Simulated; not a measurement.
**InGaAs2: other elements on the same sites**

Aim: put other elements on the sites of InGaAs2 (In → B), relax each crystal within the symmetry of the start, and see how size, gap and stability follow.

Computed with an electronic-structure code (DFT r2SCAN, scalar-relativistic, plane waves, PAW, unless a step's input says otherwise).

2 further runs of the same task are left out: 2 set aside as unsound or not needed.

## Step 1: Starting point

The structure is trigonal, space group R3m (No. 160). The conventional cell has a = 4.163 Å, b = 4.163 Å, c = 20.480 Å, α = 90.00°, β = 90.00°, γ = 120.00°. Around In (site symmetry 3m) lie 4 As at 2.59 to 2.64 Å. Ga (site symmetry 3m) is surrounded by 4 As at 2.45 to 2.52 Å. Around As (site symmetry 3m) lie 1 Ga at 2.45 Å and 3 In at 2.59 Å. As (site symmetry 3m) is surrounded by 3 Ga at 2.52 Å and 1 In at 2.64 Å.

Coordinates:

```cif
data_structure
_symmetry_space_group_name_H-M 'R3m:H'
_symmetry_Int_Tables_number 160
_cell_length_a 4.1634
_cell_length_b 4.1634
_cell_length_c 20.4801
_cell_angle_alpha 90.000
_cell_angle_beta 90.000
_cell_angle_gamma 120.000
_cell_volume 307.44
loop_
_atom_site_label
_atom_site_type_symbol
_atom_site_symmetry_multiplicity
_atom_site_Wyckoff_symbol
_atom_site_fract_x
_atom_site_fract_y
_atom_site_fract_z
_atom_site_occupancy
In1 In 3 a 0.33333 0.66667 0.04222 1
Ga1 Ga 3 a 0.66667 0.33333 0.20851 1
As1 As 3 a 0.66667 0.33333 0.32801 1
As2 As 3 a 0.33333 0.66667 0.17127 1
```

It goes back to an entry of the Materials Project, which need not be the stable form.

It is the result of an earlier relaxation at this level (volume 25.62 Å³/atom; gap on the mesh: 0.12 eV).

## Step 2: In → B: the starting cell

GaBAs2 starts from the relaxed positions of InGaAs2, with all lengths scaled by 0.922, a guess from tabulated radii.

## Step 3: Quick check of gap, pressure and forces (GaBAs2)

File input.yaml:

```yaml
crystal:
  lattice:
    - [1.9196323463, 1.1083002519, 6.2952540355]
    - [-1.9196323463, 1.1083002519, 6.2952540355]
    - [0.0, -2.2166005037, 6.2952540355]
  atoms:
    - { symbol: B, position: [0.6244506564, 0.6244506564, 0.6244506564] }
    - { symbol: Ga, position: [0.1248256548, 0.1248256548, 0.1248256548] }
    - { symbol: As, position: [0.005326808, 0.005326808, 0.005326808] }
    - { symbol: As, position: [0.4953978808, 0.4953978808, 0.4953978808] }
basis:
  ecutwfc: 500
kpoints:
  mp_grid: { grid: [6, 6, 6] }
hamiltonian:
  xc: r2scan
scf:
  occupations: { method: gaussian, width: 0.1 }
output:
  forces: true
  stress: true
  eigenvalues: true
```

Started as:

```
$ dft run input.yaml --threads 1 --pin off --max-ram 2560MiB --backend cpu --events-out ev --progress --plain --runs-dir out
```

What it wrote, shortened:

```text
[...]
SCF converged after 8 iterations
Free energy (F): -13674.918861 eV
[...]
E sigma→0 (E₀):  -13674.918861 eV
Fermi energy:    8.113933 eV
[...]
--- Forces (eV/Å), atoms counted from 1 ---
  atom   1  B      0.00000000     0.00000000     0.49803597
  atom   2  Ga    -0.00000000     0.00000000     1.01365121
  atom   3  As    -0.00000000    -0.00000000    -4.69551524
  atom   4  As    -0.00000000     0.00000000     3.18381214
[...]
--- Stress (GPa, compression-positive) ---
       -3.723809       0.000000       0.000000
        0.000000      -3.723809       0.000000
        0.000000       0.000000      -3.079800
  P = ⅓ Tr σ = -3.5091 GPa (-35.091 kbar)
--- Band table (eV; the first three rows and the last of 32) ---
[...]
```

Wall time 21 s (1 thread of Oxide Virtual Turin-like (Zen 5), shared host); peak memory 0.57 GiB.

Read-out: pressure -3.5 GPa, largest force 4.70 eV/Å, gap on this mesh 0.71 eV. Stress or forces are large, so a loose relaxation on a coarse mesh comes first.

## Step 4: A loose first relaxation (GaBAs2)

Changes to input.yaml since step 3:

```diff
@@ -22 +22,6 @@
   eigenvalues: true
+relax:
+  adjacent_minimum: "off"
+  f_tol: 0.05
+  max_steps: 60
+  cell: { stress_tol: 0.5 }
```

Started as:

```
$ dft run input.yaml --threads 1 --pin off --max-ram 2560MiB --backend cpu --events-out ev --progress --plain --runs-dir out
```

What it wrote:

```text
Warning: RAYON_NUM_THREADS=1 ignored (pool sized by the plan → 1); use --threads N
basis.fft_grid_basis auto: the FFT boxes are laid along the combinations [[1, 0, -1], [0, 1, -1], [0, 0, 1]] of the cell's own vectors, 3.839, 3.839 and 6.674 Å long. The dense box has 30×30×50 points. Along the cell's own vectors, as sized, it would have 50×50×50, 2.78 times as many. Of the 6 symmetry operations that the crystal satisfies within crystal.symmetry.tolerance (time reversal apart; of a slab, those that keep its plane) the dense box along the cell's own vectors carries 6, and the one as laid loses 4 of those. basis.fft_grid_basis: typed keeps the cell's own vectors: state it where this run's energies or levels are differenced outside the engine with another run's, or held beside a run that keeps those vectors.
Engine: dft, x86_64-unknown-linux-gnu
Pseudopotentials: kind: paw
Pseudopotential: B, paw, valence charge 3, recommended cutoff 500 eV (meta_gga), B.paw
Pseudopotential: Ga, paw, valence charge 13, recommended cutoff 500 eV (meta_gga), Ga.paw
Pseudopotential: As, paw, valence charge 15, recommended cutoff 500 eV (meta_gga), As.paw
Functional definition: r2SCAN
  parameter k0 = 0.174
  parameter k1 = 0.065
  parameter a1 = 4.9479
  exchange = r2scan_x(k0 = k0, k1 = k1, a1 = a1)
  correlation = r2scan_c
Crystal: 4 atoms, lattice volume = 80.360 Å³
Basis set: ecut = 500 eV, 1973 PW (Γ), FFT grids on a1−a3, a2−a3, a3, exchange–correlation on 120×120×200 points (64 copies of the dense FFT grid, shifted against one another)
Bands: 28, of which v1, the nominal top of the filled ones, is band 23 counted from 1 (22 counted from 0)
Symmetry: 6 space group operations
Space group: R3m (ITA 160), of the structure as read, at distance tolerance 4.3e-5 Å
k-points: 32 of 216 (time reversal used)
Non-local potential: B, projectors of the file, l = 0: 2, l = 1: 2, l = 2: 1
Non-local potential: Ga, projectors of the file, l = 0: 2, l = 1: 2, l = 2: 3, l = 3: 1
Non-local potential: As, projectors of the file, l = 0: 2, l = 1: 2, l = 2: 3, l = 3: 1
PAW form: soft (Blöchl's): semilocal exchange-correlation on the pseudo side does not see the compensation charge
PAW frozen core: B, regenerated for the run's functional (the file was generated under x = pbe(κ = 0.804, μ = 0.2195149727645171), c = pbe(β = 0.06672455060314922))
PAW frozen core: Ga, regenerated for the run's functional (the file was generated under x = pbe(κ = 0.804, μ = 0.2195149727645171), c = pbe(β = 0.06672455060314922))
PAW frozen core: As, regenerated for the run's functional (the file was generated under x = pbe(κ = 0.804, μ = 0.2195149727645171), c = pbe(β = 0.06672455060314922))
PAW one-centre angular grid: B, 302 points (default); XC on 160 Gauss nodes
PAW one-centre angular grid: Ga, 590 points (default); XC on 160 Gauss nodes
PAW one-centre angular grid: As, 590 points (default); XC on 160 Gauss nodes
Initial density: superposition of atomic densities (neutral atoms: chi_scale 0, normalization atom), corrected by the library's trained network
Initial wavefunctions: pseudopotential atomic-orbital guess
Functional: x = r2scan, c = r2scan; τ floored in thin density (d = 2e-4 eV/Å³)
SCF iter   1: F=—  HF=-13674.901232 eV  |F-HF|=—  |Δ(HF+E_count)|=         —  Δρ=7.45e-3  dr2=4.10e-2  dr2_τ=2.88e-2  ethr=1.77e-3  ⟨swp⟩=5.5  Hψ=3710  notcnv=0
preconditioner: auto → Resta (q_TF=auto, 2.486 Å⁻¹)  ε∞=3.5  [insulator: Δε(μ)=0.716 eV  Ē_g=13.417 eV  σ=0.100 eV  W_gap=1.00  n_scr=22 (ndim 8)  ℏωp=21.1 eV  f_vac=0.054  D(μ)=0.00/eV (n_scr^D=0)  ε∞_Penn≈3.5]
SCF iter   2: F=—  HF=-13674.919526 eV  |F-HF|=—  |Δ(HF+E_count)|=   1.83e-2  Δρ=2.18e-3  dr2=3.39e-3  dr2_τ=1.99e-4  ethr=8.92e-5  ⟨swp⟩=2.0  Hψ=2018  notcnv=0  defer=30
SCF iter   3: F=—  HF=-13674.918848 eV  |F-HF|=—  |Δ(HF+E_count)|=   6.78e-4  Δρ=1.63e-3  dr2=1.32e-3  dr2_τ=1.39e-5  ethr=7.37e-6  ⟨swp⟩=2.2  Hψ=1306  notcnv=0  defer=30
SCF iter   4: F=—  HF=-13674.918914 eV  |F-HF|=—  |Δ(HF+E_count)|=   6.63e-5  Δρ=6.55e-4  dr2=3.47e-4  dr2_τ=3.76e-6  ethr=2.87e-6  ⟨swp⟩=2.8  Hψ=1536  notcnv=0  defer=30
SCF iter   5: F=—  HF=-13674.918855 eV  |F-HF|=—  |Δ(HF+E_count)|=   5.92e-5  Δρ=1.68e-4  dr2=2.39e-5  dr2_τ=2.06e-7  ethr=7.53e-7  ⟨swp⟩=2.0  Hψ=1282  notcnv=0  defer=30
SCF iter   6: F=—  HF=-13674.918860 eV  |F-HF|=—  |Δ(HF+E_count)|=   4.83e-6  Δρ=4.51e-5  dr2=2.34e-6  dr2_τ=2.27e-8  ethr=5.19e-8  ⟨swp⟩=2.7  Hψ=1432  notcnv=0  defer=30
SCF iter   7: F=—  HF=-13674.918861 eV  |F-HF|=—  |Δ(HF+E_count)|=   7.76e-7  Δρ=1.18e-5  dr2=1.54e-7  dr2_τ=1.90e-9  ethr=5.09e-9  ⟨swp⟩=2.0  Hψ=1602  notcnv=0  defer=30
SCF iter   8: F=-13674.918861 eV  HF=-13674.918861 eV  |F-HF|=4.01e-9  |Δ(HF+E_count)|=   4.80e-8  Δρ=3.40e-6  dr2=1.01e-8  dr2_τ=2.49e-10  ethr=2.17e-10  ⟨swp⟩=8.5  Hψ=3891  notcnv=0
SCF 1 converged in 8 iterations: F = -13674.918861 eV  dr2 = 1.01e-8
relax step   1: F+E_penalty+E_count = -13674.91886078 eV  Δ(F+E_penalty+E_count) = +0.000e0 eV  max|allowed force component| = 4.696e0 eV/Å  Δτ_max = 0.0000 Å  P = -3.509 GPa  Ω = 80.360 Å³  (8 SCF iters, dr2 threshold 1.00e-7 eV, accepted)
Crystal: 4 atoms, lattice volume = 77.219 Å³
Basis set: ecut = 500 eV, 1925 PW (Γ), FFT grids on a1−a3, a2−a3, a3, exchange–correlation on 120×120×200 points (64 copies of the dense FFT grid, shifted against one another)
Initial density: handed on by an earlier stage of this run
Initial wavefunctions: those handed on with the density
iter 1 solved again at ethr=3.17e-4 eV; its pass at ethr=3.10e-3 eV (dr2=1.46e-1 eV) is discarded
SCF iter   1: F=—  HF=-13675.890088 eV  |F-HF|=—  |Δ(HF+E_count)|=         —  Δρ=1.16e-2  dr2=1.47e-1  dr2_τ=1.16e-1  ethr=3.17e-4  ⟨swp⟩=1.0  Hψ=4992  notcnv=0
preconditioner: auto → Resta (q_TF=auto, 2.503 Å⁻¹)  ε∞=3.6  [insulator: Δε(μ)=0.510 eV  Ē_g=13.484 eV  σ=0.100 eV  W_gap=1.00  n_scr=22 (ndim 8)  ℏωp=21.5 eV  f_vac=0.029  D(μ)=0.00/eV (n_scr^D=0)  ε∞_Penn≈3.6]
SCF iter   2: F=—  HF=-13675.936846 eV  |F-HF|=—  |Δ(HF+E_count)|=   4.68e-2  Δρ=6.43e-3  dr2=3.85e-2  dr2_τ=2.71e-4  ethr=3.17e-4  ⟨swp⟩=2.1  Hψ=1315  notcnv=0
SCF iter   3: F=—  HF=-13675.932858 eV  |F-HF|=—  |Δ(HF+E_count)|=   3.99e-3  Δρ=2.03e-3  dr2=4.20e-3  dr2_τ=1.39e-4  ethr=8.37e-5  ⟨swp⟩=2.1  Hψ=1795  notcnv=0
SCF iter   4: F=—  HF=-13675.932192 eV  |F-HF|=—  |Δ(HF+E_count)|=   6.66e-4  Δρ=7.24e-4  dr2=4.29e-4  dr2_τ=4.29e-6  ethr=9.14e-6  ⟨swp⟩=2.0  Hψ=1729  notcnv=0
SCF iter   5: F=—  HF=-13675.932195 eV  |F-HF|=—  |Δ(HF+E_count)|=   2.87e-6  Δρ=2.72e-4  dr2=7.74e-5  dr2_τ=1.30e-6  ethr=9.32e-7  ⟨swp⟩=2.0  Hψ=1592  notcnv=0
SCF iter   6: F=—  HF=-13675.932211 eV  |F-HF|=—  |Δ(HF+E_count)|=   1.63e-5  Δρ=1.06e-4  dr2=9.44e-6  dr2_τ=1.41e-7  ethr=1.68e-7  ⟨swp⟩=2.0  Hψ=1297  notcnv=0
SCF iter   7: F=—  HF=-13675.932208 eV  |F-HF|=—  |Δ(HF+E_count)|=   3.30e-6  Δρ=4.84e-5  dr2=1.56e-6  dr2_τ=2.13e-8  ethr=2.05e-8  ⟨swp⟩=2.0  Hψ=1617  notcnv=0
SCF iter   8: F=-13675.932209 eV  HF=-13675.932209 eV  |F-HF|=3.50e-8  |Δ(HF+E_count)|=   9.24e-7  Δρ=1.10e-5  dr2=9.26e-8  dr2_τ=2.10e-9  ethr=8.70e-10  ⟨swp⟩=7.2  Hψ=4092  notcnv=0
SCF 2 converged in 8 iterations: F = -13675.932209 eV  dr2 = 9.26e-8
relax step   2: F+E_penalty+E_count = -13675.93220885 eV  Δ(F+E_penalty+E_count) = -1.013e0 eV  max|allowed force component| = 1.569e0 eV/Å  Δτ_max = 0.1947 Å  P = -4.646 GPa  Ω = 77.219 Å³  energy of the carried Pulay correction = +5.677e-4 eV  (8 SCF iters, dr2 threshold 4.00e-7 eV, accepted)
Crystal: 4 atoms, lattice volume = 76.979 Å³
Basis set: ecut = 500 eV, 1919 PW (Γ), FFT grids on a1−a3, a2−a3, a3, exchange–correlation on 120×120×200 points (64 copies of the dense FFT grid, shifted against one another)
iter 1 solved again at ethr=3.47e-7 eV; its pass at ethr=3.10e-3 eV (dr2=1.59e-4 eV) is discarded
SCF iter   1: F=—  HF=-13675.951439 eV  |F-HF|=—  |Δ(HF+E_count)|=         —  Δρ=4.14e-4  dr2=1.68e-4  dr2_τ=1.13e-4  ethr=3.47e-7  ⟨swp⟩=2.1  Hψ=4503  notcnv=0
preconditioner: auto → Resta (q_TF=auto, 2.504 Å⁻¹)  ε∞=3.6  [insulator: Δε(μ)=0.401 eV  Ē_g=13.399 eV  σ=0.100 eV  W_gap=1.00  n_scr=22 (ndim 8)  ℏωp=21.6 eV  f_vac=0.036  D(μ)=0.00/eV (n_scr^D=0)  ε∞_Penn≈3.6]
SCF iter   2: F=—  HF=-13675.951685 eV  |F-HF|=—  |Δ(HF+E_count)|=   2.46e-4  Δρ=2.27e-4  dr2=4.59e-5  dr2_τ=3.39e-7  ethr=3.47e-7  ⟨swp⟩=2.0  Hψ=1150  notcnv=0
SCF iter   3: F=—  HF=-13675.951681 eV  |F-HF|=—  |Δ(HF+E_count)|=   4.36e-6  Δρ=5.31e-5  dr2=3.47e-6  dr2_τ=7.88e-8  ethr=9.99e-8  ⟨swp⟩=2.7  Hψ=1474  notcnv=0
SCF iter   4: F=—  HF=-13675.951680 eV  |F-HF|=—  |Δ(HF+E_count)|=   4.16e-7  Δρ=2.65e-5  dr2=5.23e-7  dr2_τ=8.05e-9  ethr=7.54e-9  ⟨swp⟩=2.0  Hψ=1632  notcnv=0
SCF iter   5: F=-13675.951680 eV  HF=-13675.951680 eV  |F-HF|=2.61e-8  |Δ(HF+E_count)|=   6.67e-8  Δρ=9.97e-6  dr2=1.08e-7  dr2_τ=1.49e-9  ethr=8.70e-10  ⟨swp⟩=5.1  Hψ=3685  notcnv=0
SCF 3 converged in 5 iterations: F = -13675.951680 eV  dr2 = 1.08e-7
relax step   3: F+E_penalty+E_count = -13675.95168028 eV  Δ(F+E_penalty+E_count) = -1.947e-2 eV  max|allowed force component| = 1.530e0 eV/Å  Δτ_max = 0.0053 Å  P = -4.468 GPa  Ω = 76.979 Å³  energy of the carried Pulay correction = +6.119e-4 eV  (5 SCF iters, dr2 threshold 4.00e-7 eV, accepted)
[... 13 lines left out ...]
relax step   4: F+E_penalty+E_count = -13676.15181108 eV  Δ(F+E_penalty+E_count) = -2.001e-1 eV  max|allowed force component| = 7.094e-1 eV/Å  Δτ_max = 0.1444 Å  P = +1.695 GPa  Ω = 71.314 Å³  energy of the carried Pulay correction = +1.699e-3 eV  (8 SCF iters, dr2 threshold 4.00e-7 eV, accepted)
[... 12 lines left out ...]
relax step   5: F+E_penalty+E_count = -13676.17189651 eV  Δ(F+E_penalty+E_count) = -2.009e-2 eV  max|allowed force component| = 1.776e-1 eV/Å  Δτ_max = 0.0332 Å  P = -0.122 GPa  Ω = 72.685 Å³  energy of the carried Pulay correction = +1.428e-3 eV  (7 SCF iters, dr2 threshold 4.00e-7 eV, accepted)
[... 10 lines left out ...]
relax step   6: F+E_penalty+E_count = -13676.17314635 eV  Δ(F+E_penalty+E_count) = -1.250e-3 eV  max|allowed force component| = 1.327e-2 eV/Å  Δτ_max = 0.0085 Å  P = -0.045 GPa  Ω = 72.516 Å³  energy of the carried Pulay correction = +1.461e-3 eV  (5 SCF iters, dr2 threshold 4.00e-7 eV, accepted)
Basis set: ecut = 500 eV, 1865 PW (Γ), FFT grids on a1−a3, a2−a3, a3, exchange–correlation on 108×108×192 points (64 copies of the dense FFT grid, shifted against one another)
Initial wavefunctions: pseudopotential atomic-orbital guess (no wavefunctions were taken with the density)
iter 1 solved again at ethr=1.38e-7 eV; its pass at ethr=3.10e-3 eV (dr2=6.36e-5 eV) is discarded
SCF iter   1: F=—  HF=-13676.171994 eV  |F-HF|=—  |Δ(HF+E_count)|=         —  Δρ=8.55e-5  dr2=1.96e-6  dr2_τ=1.36e-6  ethr=1.38e-7  ⟨swp⟩=2.4  Hψ=5582  notcnv=0
preconditioner: auto → Resta (q_TF=auto, 2.529 Å⁻¹)  ε∞=3.6  [insulator: Δε(μ)=0.615 eV  Ē_g=13.664 eV  σ=0.100 eV  W_gap=1.00  n_scr=22 (ndim 8)  ℏωp=22.2 eV  f_vac=0.029  D(μ)=0.00/eV (n_scr^D=0)  ε∞_Penn≈3.6]
SCF iter   2: F=—  HF=-13676.171997 eV  |F-HF|=—  |Δ(HF+E_count)|=   3.30e-6  Δρ=6.62e-5  dr2=1.56e-6  dr2_τ=4.05e-8  ethr=4.27e-9  ⟨swp⟩=2.0  Hψ=1312  notcnv=0
SCF iter   3: F=—  HF=-13676.171997 eV  |F-HF|=—  |Δ(HF+E_count)|=   4.47e-7  Δρ=1.14e-5  dr2=8.52e-8  dr2_τ=5.44e-9  ethr=3.39e-9  ⟨swp⟩=2.0  Hψ=1312  notcnv=0
SCF iter   4: F=—  HF=-13676.171997 eV  |F-HF|=—  |Δ(HF+E_count)|=   9.64e-8  Δρ=3.83e-6  dr2=1.47e-8  dr2_τ=1.15e-10  ethr=1.85e-10  ⟨swp⟩=2.0  Hψ=1312  notcnv=0
SCF iter   5: F=-13676.171997 eV  HF=-13676.171997 eV  |F-HF|=4.31e-10  |Δ(HF+E_count)|=   8.18e-9  Δρ=1.88e-6  dr2=2.26e-9  dr2_τ=3.48e-11  ethr=8.70e-12  ⟨swp⟩=5.0  Hψ=3197  notcnv=0
SCF 7 converged in 5 iterations: F = -13676.171997 eV  dr2 = 2.26e-9
relax step   7: F+E_penalty+E_count = -13676.17199722 eV  Δ(F+E_penalty+E_count) = +1.149e-3 eV  max|allowed force component| = 1.324e-2 eV/Å  Δτ_max = 0.0000 Å  P = -0.058 GPa  Ω = 72.516 Å³  stress off target by 3.21e-1 GPa  SCF on the basis re-selected at this cell (its energy is not comparable with the rows above)  (5 SCF iters)
basis re-selected at this cell: Δ(F+E_penalty+E_count) = +1.149e-3 eV, ΔP = -0.013 GPa vs the last step (what re-selecting the basis moved, of the pressure what is left beyond the Pulay correction that the steps carried, after the strain that the cell walked since its last selection, with what the two solves' SCF thresholds leave and, on support functions, any second-order correction that the steps lacked; it is no measure of the basis error at this ecutwfc). The dense FFT grid was sized anew with the basis: this SCF ran on 27×27×48 points, the steps before it on 30×30×50, so part of this shift can come from that change (see relax.cell in the input reference). This SCF's stress stands 3.21e-1 GPa from its target on what of the cell is left free (relax.cell.stress_tol is 5.00e-1 GPa) and its largest allowed force component is 1.32e-2 eV/Å (relax.f_tol is 5.00e-2 eV/Å): within both
SCF converged after 5 iterations
Free energy (F): -13676.171997 eV
Harris-Foulkes:  -13676.171997 eV  (|F-HF|=4.31e-10)
Internal energy: -13676.171997 eV  (E = F + TS)
E sigma→0 (E₀):  -13676.171997 eV
Entropy (-TS):   -0.000000 eV (-0.000 meV/atom)
Fermi energy:    10.003197 eV
--- Per-component energies (eV) ---
  E_band       = -551.407513
  E_kinetic    = 367.049396
  E_local      = -5716.609158  (includes V_loc(G=0)·N_el)
  E_nonlocal   = -901.448276
  E_hartree    = 2971.292228
  E_xc         = -241.704666
  E_vxc        = -268.791206  (∫ρ·V_xc dr)
  E_paw        = -5779.516755  (= ΣΔE_a)
  E_vpaw       = 12.012982  (= ΣTr[D̂ρ^β])
  E_aug_tail   = -0.000052  (compensation charges beyond the density's cutoff)
  E_vtau       = 13.794839  (kinetic-family band-sum trace: ∫τ·v_τ [+ j·A + Jᵃ·Aᵃ] dr)
  E_ewald      = -4371.648387
  E_core_change = -3.586327  (= ΣΔE_core)
  E_smearing   = -0.000000  (= −TS)
  E_closure    = 0.000000  (closes the sum)
  Σ components = -13676.171997   (vs F -13676.171997, Δ=0.00e0)
--- Forces (eV/Å), atoms counted from 1 ---
  atom   1  B     -0.00000000     0.00000000     0.00440866
  atom   2  Ga     0.00000000     0.00000000     0.00912484
  atom   3  As    -0.00000000    -0.00000000    -0.01324087
  atom   4  As    -0.00000000    -0.00000000    -0.00029190
  max |Σ_I F_I| component: 7.15e-7 eV/Å
--- Stress (GPa, compression-positive) ---
        0.073574       0.000000       0.000000
        0.000000       0.073574      -0.000000
        0.000000      -0.000000      -0.321219
  P = ⅓ Tr σ = -0.0580 GPa (-0.580 kbar)
--- Band table (eV; the first three rows and the last of 32) ---
  k-point 0: bands = ["-27.4268", "-27.4226", "-27.4226", "-27.4115", "-27.4115", "-26.6650", "-26.6513", "-26.6513", "-26.6295", "-26.6295", "-6.1214", "-6.0652", "-6.0652", "-5.9558", "-5.9558", "-5.3072", "-2.8898", "1.1284", "7.3418", "7.3418", "8.8370", "9.6903", "9.6903", "10.3056", "11.8103", "12.4832", "12.4832", "13.0945"]
  k-point 1: bands = ["-27.4262", "-27.4226", "-27.4217", "-27.4118", "-27.4113", "-26.6644", "-26.6516", "-26.6511", "-26.6295", "-26.6285", "-6.1458", "-6.0753", "-6.0532", "-5.9659", "-5.9543", "-4.9222", "-2.6338", "1.3833", "5.4389", "6.8660", "7.2291", "8.2712", "8.8423", "11.3977", "12.3657", "12.8984", "13.6183", "13.8147"]
  k-point 2: bands = ["-27.4255", "-27.4222", "-27.4202", "-27.4123", "-27.4107", "-26.6633", "-26.6522", "-26.6508", "-26.6296", "-26.6267", "-6.2094", "-6.0496", "-6.0338", "-5.9805", "-5.9462", "-3.9035", "-2.1211", "1.6138", "3.8026", "4.4215", "6.1617", "6.7064", "7.7847", "11.1777", "12.5944", "13.4979", "14.9118", "15.3429"]
  k-point 31: bands = ["-27.4268", "-27.4226", "-27.4226", "-27.4115", "-27.4115", "-26.6649", "-26.6513", "-26.6513", "-26.6295", "-26.6295", "-6.1426", "-6.0653", "-6.0653", "-5.9557", "-5.9557", "-4.7045", "-4.0703", "3.8156", "4.8255", "7.4968", "7.4968", "9.1707", "9.1707", "10.4321", "12.7311", "13.1485", "13.1485", "14.8512"]
--- Relaxed structure (6 steps of the walk, 6 accepted, 1 SCFs on fresh bases) ---
  F+E_penalty+E_count = -13676.17199722 eV   max|allowed force component| = 1.324e-2 eV/Å   (the final SCF, on the basis selected at the relaxed cell)
  cell:  # Å, volume = 72.5165 Å³
    - [1.8471082108570798, 1.066428422776948, 6.135659498182651]
    - [-1.8471082108570798, 1.066428422776948, 6.135659498182651]
    - [6.198275835267535e-18, -2.1328568455051626, 6.135659498191122]
  atoms:
    - { symbol: B, position: [0.6231080664402125, 0.6231080664402125, 0.6231080664402125] }
    - { symbol: Ga, position: [0.12427662634505747, 0.12427662634505747, 0.12427662634505747] }
    - { symbol: As, position: [-0.008092686245532353, -0.008092686245532353, -0.008092686245532355] }
    - { symbol: As, position: [0.5107089934602627, 0.5107089934602627, 0.5107089934602627] }
```

It took 1.7 min on 1 thread of Oxide Virtual Turin-like (Zen 5), shared host; peak memory 0.59 GiB.

Step by step:

```
step  E - E(step 1) (eV/cell)  largest force component (eV/Å)  pressure (GPa)  volume (Å³)
   1                   0.0000                          4.6955           -3.51        80.36
   2                  -1.0133                          1.5691           -4.65        77.22
   3                  -1.0328                          1.5296           -4.47        76.98
   4                  -1.2329                          0.7094            1.70        71.31
   5                  -1.2530                          0.1776           -0.12        72.69
   6                  -1.2543                          0.0133           -0.05        72.52
   7                  -1.2531                          0.0132           -0.06        72.52
```

Step 1 is the start. Step 7 repeats the geometry before it on a plane-wave basis chosen anew for that cell, so its energy need not be comparable with the rows above.

Lengths and angles in the start's conventional setting:

|  | before | after | change |
| --- | --- | --- | --- |
| a (Å) | 3.839 | 3.694 | -3.8 % |
| b (Å) | 3.839 | 3.694 | -3.8 % |
| c (Å) | 18.886 | 18.407 | -2.5 % |
| volume (Å³/atom) | 20.09 | 18.13 | -9.8 % |
| shortest distance (Å) | 2.257 | 2.069 | -8.3 % |
| space group (0.01 Å) | R3m | R3m | same |

Forces and stress were held to the start's 6 operations: a distortion of lower symmetry was not tested.

(Part 1 of 3 ends here.)
